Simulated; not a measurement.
# Ionisation energy and size from C⁴⁺ to Ne⁴⁺

Aim: how ionisation energy and size change along these elements, and how far this level of theory lands from NIST. Each species and its ion are run in their NIST ground configurations.

Program: a radial shooting solver on a logarithmic mesh, Libxc functionals. Level of theory: scalar-relativistic Kohn-Sham, PBE, spin-polarised, spherical densities, finite nucleus; open shells are filled with parallel spins first. These are calculated values, not measurements, unless marked.

## (1) The atom as given

- species: C⁴⁺, N⁴⁺, O⁴⁺, F⁴⁺, Ne⁴⁺
- runs: 10, each species and its next ion

## (2) C⁴⁺, [He]

Input:

```text
Z 6
configuration [He]
relativity scalar-relativistic
functional pbe,pbe
spin polarised
nucleus finite rms 2.4702 fm
c 137.035999084
```

## (3) C⁵⁺, 1s1

Settings, as their differences from step 2:

```diff
@@ -1,3 +1,3 @@
 Z 6
-configuration [He]
+configuration 1s1
 relativity scalar-relativistic
```

## (4) N⁴⁺, [He] 2s1

Input:

```text
Z 7
configuration [He] 2s1
relativity scalar-relativistic
functional pbe,pbe
spin polarised
nucleus finite rms 2.5582 fm
c 137.035999084
```

## (5) N⁵⁺, [He]

Settings, as their differences from step 4:

```diff
@@ -1,3 +1,3 @@
 Z 7
-configuration [He] 2s1
+configuration [He]
 relativity scalar-relativistic
```

## (6) O⁴⁺, [He] 2s2

Input:

```text
Z 8
configuration [He] 2s2
relativity scalar-relativistic
functional pbe,pbe
spin polarised
nucleus finite rms 2.6991 fm
c 137.035999084
```

## (7) O⁵⁺, [He] 2s1

Settings, as their differences from step 6:

```diff
@@ -1,3 +1,3 @@
 Z 8
-configuration [He] 2s2
+configuration [He] 2s1
 relativity scalar-relativistic
```

## (8) F⁴⁺, [He] 2s2 2p1

Input:

```text
Z 9
configuration [He] 2s2 2p1
relativity scalar-relativistic
functional pbe,pbe
spin polarised
nucleus finite rms 2.8976 fm
c 137.035999084
```

## (9) F⁵⁺, [He] 2s2

Settings, as their differences from step 8:

```diff
@@ -1,3 +1,3 @@
 Z 9
-configuration [He] 2s2 2p1
+configuration [He] 2s2
 relativity scalar-relativistic
```

## (10) Ne⁴⁺, [He] 2s2 2p2

Input:

```text
Z 10
configuration [He] 2s2 2p2
relativity scalar-relativistic
functional pbe,pbe
spin polarised
nucleus finite rms 3.0055 fm
c 137.035999084
```

## (11) Ne⁵⁺, [He] 2s2 2p1

Settings, as their differences from step 10:

```diff
@@ -1,3 +1,3 @@
 Z 10
-configuration [He] 2s2 2p2
+configuration [He] 2s2 2p1
 relativity scalar-relativistic
```

What does the calculation give? Wanted: for each run, species; configuration; Δ-SCF; NIST; −ε(HOMO); its level; widest level; its <r>.

The runs gave:

```csv
species,configuration,Δ-SCF (eV),NIST (eV),−ε(HOMO) (eV),its level,widest level,its <r> (bohr)
C⁴⁺,[He],391.38,392.09 (theory),357.73,1s,1s,0.268
N⁴⁺,[He] 2s1,98.433,97.890 (exp.),89.601,2s,2s,1.05
O⁴⁺,[He] 2s2,112.70,113.90 (exp.),102.72,2s,2s,0.931
F⁴⁺,[He] 2s2 2p1,114.49,114.25 (semi-emp.),100.89,2p,2s,0.843
Ne⁴⁺,[He] 2s2 2p2,127.03,126.25 (exp.),112.00,2p,2s,0.772
```

In words: Reference values: NIST Atomic Spectra Database (exp. measured, semi-emp. semi-empirical, theory a theoretical value adopted there). By these runs, which need not match the measured order, C⁴⁺ holds its electron most tightly (391.38 eV) and N⁴⁺ least (98.433 eV); the widest outer orbital is the 2s of N⁴⁺. The Δ-SCF values miss the measured or semi-empirical entries by +0.1 % in the signed mean; the largest miss is -1.1 % (O⁴⁺). For F⁴⁺, Ne⁴⁺ the highest level isn't the widest one, so −ε(HOMO) and <r> belong to different orbitals, and Δ-SCF follows the ion's typed configuration. Open shells are spherical and high-spin; term and fine-structure splittings are not resolved.

**Sources of the measured values.**

NIST Atomic Spectra Database reports: ionisation energy of N⁴⁺ 97.8901 eV; ionisation energy of O⁴⁺ 113.899 eV; ionisation energy of Ne⁴⁺ 126.247 eV.

Cost: 10 timed runs behind this took 0.03 to 0.07 s of wall time each (median 0.05 s), on one thread (processor not recorded).
